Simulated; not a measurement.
# CO on Cu (110), part 2 of 3

The task, for Cu: find where and how strongly CO adsorbs.

DFT PBEsol, scalar-relativistic, plane waves, PAW. Earlier steps stand in the parts before.

## 3. CO put at a bridge (Cu-Cu) site

input.yaml

```yaml
crystal:
  lattice:
    - [2.5196845176, 0.0, 0.0]
    - [0.0, 3.5633720176, 0.0]
    - [0.0, 0.0, 26.4492112939]
  atoms:
    - { symbol: Cu, position: [0.5, 0.5, 0.3213706415] }
    - { symbol: Cu, position: [0.0, 0.0, 0.3690031491] }
    - { symbol: Cu, position: [0.5, 0.5, 0.4166356567] }
    - { symbol: Cu, position: [0.0, 0.0, 0.4636961927] }
    - { symbol: Cu, position: [0.5, 0.5, 0.5134239391] }
    - { symbol: Cu, position: [0.0, 0.0, 0.5559751814] }
    - { symbol: C, position: [0.0, 0.5, 0.6005889881] }
    - { symbol: O, position: [0.0, 0.5, 0.6440685455] }
basis:
  ecutwfc: 420
kpoints:
  mp_grid: { grid: [11, 8, 1] }
hamiltonian:
  xc: pbesol
scf:
  occupations: { method: gaussian, width: 0.1 }
output:
  forces: true
  eigenvalues: true
  write_density: true
  write_potential: true
  elf: true
  volumetric_format: npy
relax:
  adjacent_minimum: "off"
  f_tol: 0.03
  max_steps: 70
  constraints: [{ sites: [0, 1, 2] }]
efield:
  axis: 3
  dipole_correction: true
  ramp_width: 0.04
```

Run with:

```console
dft run input.yaml --threads 2 --pin off --max-ram 5120MiB --backend cpu --events-out ev --progress --plain --runs-dir out
```

The program printed:

```text
Warning: RAYON_NUM_THREADS=2 ignored (pool sized by the plan → 2); use --threads N
Engine: dft, x86_64-unknown-linux-gnu
Pseudopotentials: kind: paw
Pseudopotential: Cu, paw, valence charge 19, recommended cutoff 420 eV (normal), Cu.paw
Pseudopotential: C, paw, valence charge 4, recommended cutoff 420 eV (normal), C.paw
Pseudopotential: O, paw, valence charge 6, recommended cutoff 420 eV (normal), O.paw
Functional definition: PBEsol
  exchange = pbesol_x
  correlation = pbesol_c
Crystal: 8 atoms, lattice volume = 237.476 Å³
Basis set: ecut = 420 eV, 4631 PW (Γ), exchange–correlation on 36×48×360 points (8 copies of the dense FFT grid, shifted against one another)
Bands: 75, of which v1, the nominal top of the filled ones, is band 62 counted from 1 (61 counted from 0)
Symmetry: 4 space group operations
Space group: Pmm2 (ITA 25), of the structure as read, at distance tolerance 6.2e-5 Å
k-points: 30 of 88
Non-local potential: Cu, projectors of the file, l = 0: 3, l = 1: 2, l = 2: 3, l = 3: 1
Non-local potential: C, projectors of the file, l = 0: 2, l = 1: 2, l = 2: 1
Non-local potential: O, projectors of the file, l = 0: 2, l = 1: 2, l = 2: 1
PAW form: soft (Blöchl's): semilocal exchange-correlation on the pseudo side does not see the compensation charge
PAW frozen core: Cu, regenerated for the run's functional, and the local potential with it (the file was generated under x = pbe(κ = 0.804, μ = 0.2195149727645171), c = pbe(β = 0.06672455060314922))
PAW frozen core: C, regenerated for the run's functional, and the local potential with it (the file was generated under x = pbe(κ = 0.804, μ = 0.2195149727645171), c = pbe(β = 0.06672455060314922))
PAW frozen core: O, regenerated for the run's functional, and the local potential with it (the file was generated under x = pbe(κ = 0.804, μ = 0.2195149727645171), c = pbe(β = 0.06672455060314922))
PAW one-centre angular grid: Cu, 590 points (default); XC on 64 Gauss nodes
PAW one-centre angular grid: C, 110 points (default); XC on 64 Gauss nodes
PAW one-centre angular grid: O, 110 points (default); XC on 64 Gauss nodes
Initial density: superposition of atomic densities (neutral atoms: chi_scale 0, normalization atom), corrected by the library's trained network
Initial wavefunctions: pseudopotential atomic-orbital guess
Functional: x = pbesol(κ = 0.804, μ = 0.12345679012345678), c = pbesol(β = 0.046)
SCF iter   1: F=—  HF=-40336.328325 eV  |F-HF|=—  |Δ(HF+E_count)|=         —  Δρ=1.18e-2  dr2=4.16e-1  ethr=1.77e-3  p=-0.067 e·Å  D=-5.12e-2 V/Å  ΔV_dip=1.35 eV  dr2_dipole=2.17e-2  V_vac-E_F(+/−)=5.72/4.36 eV  ⟨swp⟩=7.9  Hψ=10203  notcnv=0  defer=54
efield: sawtooth ramp at fractional position 0.9627 (placed from the atoms, in the widest stretch of the axis that holds none; the zero of the levels goes with the place), width 0.0400; the density the first Hamiltonian is built on has a dipole p = -0.067 e·Å; the dipole correction subtracts the counter field D = -5.12e-2 V/Å, which shifts the + side's vacuum level by +1.35 eV against the − side's; the planar-averaged density in the ramp window peaks in size at 6.5e-6 e/Å³
preconditioner: auto → LDOS  [insulator: Δε(μ)=0.106 eV  Ē_g=9.081 eV  σ=0.100 eV  W_gap=0.53  n_scr=50 (ndim 8)  ℏωp=21.0 eV  f_vac=0.606  D(μ)=1.66/eV (n_scr^D=8)  ε∞_Penn≈6.4  β→1.0]
SCF iter   2: F=—  HF=-40336.587099 eV  |F-HF|=—  |Δ(HF+E_count)|=   2.59e-1  Δρ=3.02e-2  dr2=1.25e0  ethr=3.35e-4  p=-0.056 e·Å  D=-4.25e-2 V/Å  ΔV_dip=1.12 eV  dr2_dipole=1.46e-3  V_vac-E_F(+/−)=5.97/4.85 eV  ⟨swp⟩=2.7  Hψ=5019  notcnv=0  defer=201  recentre
SCF iter   3: F=—  HF=-40336.295253 eV  |F-HF|=—  |Δ(HF+E_count)|=   2.92e-1  Δρ=6.23e-3  dr2=7.61e-2  ethr=3.35e-4  p=-0.064 e·Å  D=-4.90e-2 V/Å  ΔV_dip=1.30 eV  dr2_dipole=9.33e-3  V_vac-E_F(+/−)=5.82/4.52 eV  ⟨swp⟩=2.7  Hψ=4294  notcnv=0  defer=201
SCF iter   4: F=—  HF=-40336.283085 eV  |F-HF|=—  |Δ(HF+E_count)|=   1.22e-2  Δρ=7.83e-4  dr2=2.73e-3  ethr=6.14e-5  p=-0.064 e·Å  D=-4.90e-2 V/Å  ΔV_dip=1.30 eV  dr2_dipole=6.48e-4  V_vac-E_F(+/−)=5.85/4.55 eV  ⟨swp⟩=2.0  Hψ=3726  notcnv=0  defer=196
SCF iter   5: F=—  HF=-40336.283145 eV  |F-HF|=—  |Δ(HF+E_count)|=   6.00e-5  Δρ=8.53e-4  dr2=1.19e-3  ethr=2.20e-6  p=-0.065 e·Å  D=-4.93e-2 V/Å  ΔV_dip=1.30 eV  dr2_dipole=1.10e-5  V_vac-E_F(+/−)=5.84/4.54 eV  ⟨swp⟩=3.0  Hψ=4487  notcnv=0  defer=196
SCF iter   6: F=—  HF=-40336.283012 eV  |F-HF|=—  |Δ(HF+E_count)|=   1.33e-4  Δρ=1.75e-4  dr2=7.71e-5  ethr=9.62e-7  p=-0.065 e·Å  D=-4.93e-2 V/Å  ΔV_dip=1.30 eV  dr2_dipole=2.04e-6  V_vac-E_F(+/−)=5.85/4.54 eV  ⟨swp⟩=2.0  Hψ=2907  notcnv=0  defer=196
SCF iter   7: F=-40336.283057 eV  HF=-40336.283054 eV  |F-HF|=2.75e-6  |Δ(HF+E_count)|=   4.26e-5  Δρ=8.99e-5  dr2=1.66e-5  ethr=1.81e-8  p=-0.065 e·Å  D=-4.93e-2 V/Å  ΔV_dip=1.30 eV  dr2_dipole=3.00e-7  V_vac-E_F(+/−)=5.85/4.54 eV  ⟨swp⟩=23.5  Hψ=26509  notcnv=0
SCF 1 converged in 7 iterations: F = -40336.283057 eV  dr2 = 1.66e-5
relax step   1: F+E_penalty+E_count = -40336.28305693 eV  Δ(F+E_penalty+E_count) = +0.000e0 eV  max|allowed force component| = 1.552e0 eV/Å  Δτ_max = 0.0000 Å  (7 SCF iters, dr2 threshold 2.25e-5 eV, accepted)
[... 12 lines left out ...]
relax step   2: F+E_penalty+E_count = -40336.31125459 eV  Δ(F+E_penalty+E_count) = -2.820e-2 eV  max|allowed force component| = 5.175e-1 eV/Å  Δτ_max = 0.0264 Å  (6 SCF iters, dr2 threshold 1.00e-4 eV, accepted)
[... 10 lines left out ...]
relax step   3: F+E_penalty+E_count = -40336.33577775 eV  Δ(F+E_penalty+E_count) = -2.452e-2 eV  max|allowed force component| = 5.071e-2 eV/Å  Δτ_max = 0.0701 Å  (7 SCF iters, dr2 threshold 1.67e-5 eV, accepted)
[... 10 lines left out ...]
relax step   4: F+E_penalty+E_count = -40336.33622864 eV  Δ(F+E_penalty+E_count) = -4.509e-4 eV  max|allowed force component| = 3.221e-2 eV/Å  Δτ_max = 0.0116 Å  (7 SCF iters, accepted)
[... 9 lines left out ...]
relax step   5: F+E_penalty+E_count = -40336.33627570 eV  Δ(F+E_penalty+E_count) = -4.707e-5 eV  max|allowed force component| = 6.767e-3 eV/Å  Δτ_max = 0.0052 Å  (6 SCF iters, accepted)
WARN: The output density's exchange-correlation potential varies sharply where the density is thin. Do not read a vacuum level from v_tot or v_xc, or from such a field of the output density. On a cell that repeats whose density bears no net charge and no dipole along the vacuum's axis use v_es (v_loc + v_h of the components); under efield.dipole_correction with no amplitude use v_es + v_field, which holds any external_charges[].barrier, or the levels of the report's work_function block, which leave it out; under a non-zero efield.amplitude the vacuum is tilted and has no level; on a cell that repeats and bears such a dipole with no correction it is tilted too, and efield.dipole_correction with no amplitude gives each side of its ramp a level where efield: is served; in a cell that repeats whose density bears a net charge (total_charge, or a fill off its count) it is curved and has none; of a slab under crystal.periodic whose density bears no net charge use v_es, which has a level on each side, short of where the two are joined; of another it falls or rises all the way out and has none; of a slab beside external_charges read slab_vacuum_level instead, which it has where they leave it neutral. The grid or the basis barely resolves most such structure, and the values can differ between equally converged runs; as a rule a tighter scf.convergence.dr2_threshold does not remove it. Where the density itself ripples (under the LDA too) a higher basis.ecutwfc lessens it. The files hold the spikes' plane waves up to the density's cutoff. Files: v_tot_of_output_density and the like, and their columns of v_z.tsv (output.write_potential); v_xc_of_output_density and the like, and their columns of v_comp_z.tsv (output.write_potential_components). Measured: with its Gaussian average of σ = 0.25 Å subtracted twice, the exchange-correlation potential is over 0.1 eV at 28 of the grid points where the equally averaged density (valence and model cores) is under 1e-3 e/Å³, and 0.248 eV at the most among them, at an averaged density of 9.3e-4 e/Å³. The input density's (outcome.potential() and, of a run that writes arrays, v_tot and v_xc) is over 0.1 eV, so measured, at 685 points of its own thin density, 0.248 eV at the most. See output.write_potential in the manual, Limitations
SCF converged after 6 iterations
Free energy (F): -40336.336276 eV
Harris-Foulkes:  -40336.336276 eV  (|F-HF|=5.55e-8)
Internal energy: -40336.327400 eV  (E = F + TS)
E sigma→0 (E₀):  -40336.331838 eV
Entropy (-TS):   -0.008876 eV (-1.110 meV/atom)
Fermi energy:    2.173831 eV
Dipole field:    D = -0.057985 V/Å  (p = -0.076099 e·Å, saw-weighted, corrected)
Work function:   Φ+ = 6.0356 eV   Φ− = 4.5019 eV
Levels:          The Fermi level and band energies are counted from a zero that moves with the ramp; work functions are not
--- Per-component energies (eV) ---
  E_band       = -3897.324687
  E_kinetic    = 2059.423303
  E_local      = -337336.691479  (includes V_loc(G=0)·N_el)
  E_nonlocal   = 2431.895268
  E_hartree    = 166269.283715
  E_xc         = -649.854593
  E_vxc        = -838.555111  (∫ρ·V_xc dr)
  E_paw        = -10009.808125  (= ΣΔE_a)
  E_vpaw       = -2746.873291  (= ΣTr[D̂ρ^β])
  E_aug_tail   = 0.003886  (compensation charges beyond the density's cutoff)
  E_efield     = 0.002206  (sawtooth field / dipole correction)
  E_vefield    = -5.136500  (∫n·V_field dr)
  E_ewald      = 136898.124818
  E_core_change = 1.293602  (= ΣΔE_core)
  E_smearing   = -0.008876  (= −TS)
  E_closure    = 0.000000  (closes the sum)
  Σ components = -40336.336276   (vs F -40336.336276, Δ=0.00e0)
--- Forces (eV/Å), atoms counted from 1 ---
  atom   1  Cu     0.00000000     0.00000000     0.40931715
  atom   2  Cu     0.00000000     0.00000000    -0.35589012
  atom   3  Cu     0.00000000     0.00000000    -0.05847043
  atom   4  Cu     0.00000000     0.00000000     0.00651598
  atom   5  Cu     0.00000000     0.00000000     0.00223239
  atom   6  Cu     0.00000000     0.00000000    -0.00676658
  atom   7  C      0.00000000     0.00000000     0.00147048
  atom   8  O      0.00000000     0.00000000     0.00163505
  max |Σ_I F_I| component: 4.39e-5 eV/Å
--- Band table (eV; the first three rows and the last of 30) ---
  k-point 0: bands = ["-110.6132", "-110.2702", "-110.1656", "-110.1447", "-110.1119", "-109.5653", "-68.2194", "-68.1089", "-68.0442", "-67.8164", "-67.8001", "-67.7489", "-67.7115", "-67.6915", "-67.6880", "-67.6510", "-67.6479", "-67.6473", "-67.6314", "-67.6204", "-67.5877", "-67.1237", "-67.0916", "-67.0569", "-21.5695", "-8.7642", "-6.9185", "-5.7271", "-4.7559", "-4.6211", "-2.9927", "-2.7044", "-2.3817", "-2.2849", "-2.1477", "-1.8561", "-1.6182", "-1.5576", "-1.3836", "-1.1808", "-1.1619", "-0.9702", "-0.9481", "-0.9353", "-0.6695", "-0.6064", "-0.5445", "-0.5295", "-0.4205", "-0.3426", "-0.3022", "-0.2287", "-0.0584", "-0.0334", "0.1516", "0.2294", "0.2977", "0.3835", "0.4840", "0.6058", "0.7768", "1.0241", "2.9281", "3.1232", "5.1148", "5.6608", "6.3974", "6.9450", "7.3328", "7.5848", "7.9339", "8.0488", "9.2107", "9.6888", "9.8524"]
[... 3 lines left out ...]
--- Relaxed structure (5 steps of the walk, 5 accepted, 0 SCFs on fresh bases) ---
  F+E_penalty+E_count = -40336.33627570 eV   max|allowed force component| = 6.767e-3 eV/Å
  atoms:
    - { symbol: Cu, position: [0.5, 0.5, 0.3213706415] }
    - { symbol: Cu, position: [0.0, 0.0, 0.3690031491] }
    - { symbol: Cu, position: [0.5, 0.5, 0.4166356567000001] }
    - { symbol: Cu, position: [0.0, 0.0, 0.4644924471656112] }
    - { symbol: Cu, position: [0.5, 0.5, 0.5116874863419666] }
    - { symbol: Cu, position: [0.0, 0.0, 0.560069625128903] }
    - { symbol: C, position: [0.0, 0.5, 0.60188684666575] }
    - { symbol: O, position: [0.0, 0.5, 0.6459531633999749] }
```

Run time: 2.7 min. Hardware: 2 threads of Intel Xeon Platinum 8259CL at 2.50GHz (Skylake/Cascade Lake), shared host; peak memory 0.81 GiB.

Step by step:

```
step  E - E(step 1) (eV/cell)  largest force component (eV/Å)
   1                   0.0000                          1.5521
   2                  -0.0282                          0.5175
   3                  -0.0527                          0.0507
   4                  -0.0532                          0.0322
   5                  -0.0532                          0.0068
```

Step 1 is the start.

Read from this run: work function 6.04 eV (top face), 4.50 eV (bottom face); dipole along +c -0.076 e·Å per cell.

Plane-averaged electrostatic potential energy of an electron across the slab, counted from the Fermi level:

z (Å), V (eV) and a bar:
```
     2.64       4.50 ###########################
     2.94       4.50 ###########################
     3.53       4.50 ###########################
     3.82       4.50 ###########################
     4.41       4.50 ###########################
     4.70       4.50 ###########################
     5.00       4.50 ###########################
     5.58       4.49 ###########################
     5.88       4.47 ###########################
     6.47       4.36 ###########################
     6.76       4.21 ###########################
     7.05       3.87 ##########################
     7.64       1.41 ######################
     7.93      -3.19 #############
     8.52      -9.83 #
     8.82      -8.93 ###
     9.40      -8.90 ###
     9.70     -10.42 
     9.99      -9.83 #
    10.58      -8.52 ####
    10.87     -10.24 #
    11.46      -8.47 ####
    11.76      -8.08 #####
    12.05      -9.86 #
    12.64      -9.22 ###
    12.93      -8.22 ####
    13.52     -10.61 
    13.81      -9.64 ##
    14.11      -8.03 #####
    14.69     -10.63 
    14.99     -10.16 #
    15.58      -6.90 #######
    15.87      -7.97 #####
    16.16      -5.45 #########
    16.75      -2.20 ###############
    17.05      -3.29 #############
    17.63       2.88 ########################
    17.93       5.33 #############################
    18.51       5.97 ##############################
    18.81       6.02 ##############################
    19.10       6.03 ##############################
    19.69       6.04 ##############################
    19.98       6.04 ##############################
    20.57       6.04 ##############################
    20.87       6.04 ##############################
    21.16       6.04 ##############################
    21.75       6.04 ##############################
    22.04       6.04 ##############################
    22.63       6.04 ##############################
    22.92       6.04 ##############################
```

Density in a lattice plane of the grid's cell (edges 2.52 and 26.45 Å, at 0.500 of the third edge), which holds Cu and C and O.

Ten even steps from ' ' (0.00 e/Å³) to '@' (27.98 e/Å³):
```
            
            
            
            
            
            
::..      ..
            
            
    ::@@::  
            
    ..==..  
            
      ..    
            
            
            
            
            
            
```
Columns run along the first of these edges and rows up along the second, over one cell in 6 and 20 even steps from the bottom left corner. Atoms in the plane (fractional): Cu at (0.50, 0.32), Cu at (0.50, 0.42), Cu at (0.50, 0.51), C at (0.00, 0.60), O at (0.00, 0.65).

ELF in the same plane.

Ten even steps from '0' (0.00) to '9' (0.78):
```
000000
000000
000000
000000
000000
430003
597079
056165
111111
224842
322222
323532
322222
322322
111111
000000
000000
000000
000000
000000
```
Columns run along the first of these edges and rows up along the second, over one cell in 6 and 20 even steps from the bottom left corner. Atoms in the plane (fractional): Cu at (0.50, 0.32), Cu at (0.50, 0.42), Cu at (0.50, 0.51), C at (0.00, 0.60), O at (0.00, 0.65).

Both are smooth fields of the valence electrons: close to the nuclei they are not physical.

Maxima of ELF outside the ion cores: 0.91 beside O, off the lines to its neighbours, 0.6 Å from O; 0.89 beside C, off the lines to its neighbours, 0.6 Å from C; 0.85 on the O–C line, 0.6 Å from O.

[end of part 2 of 3]
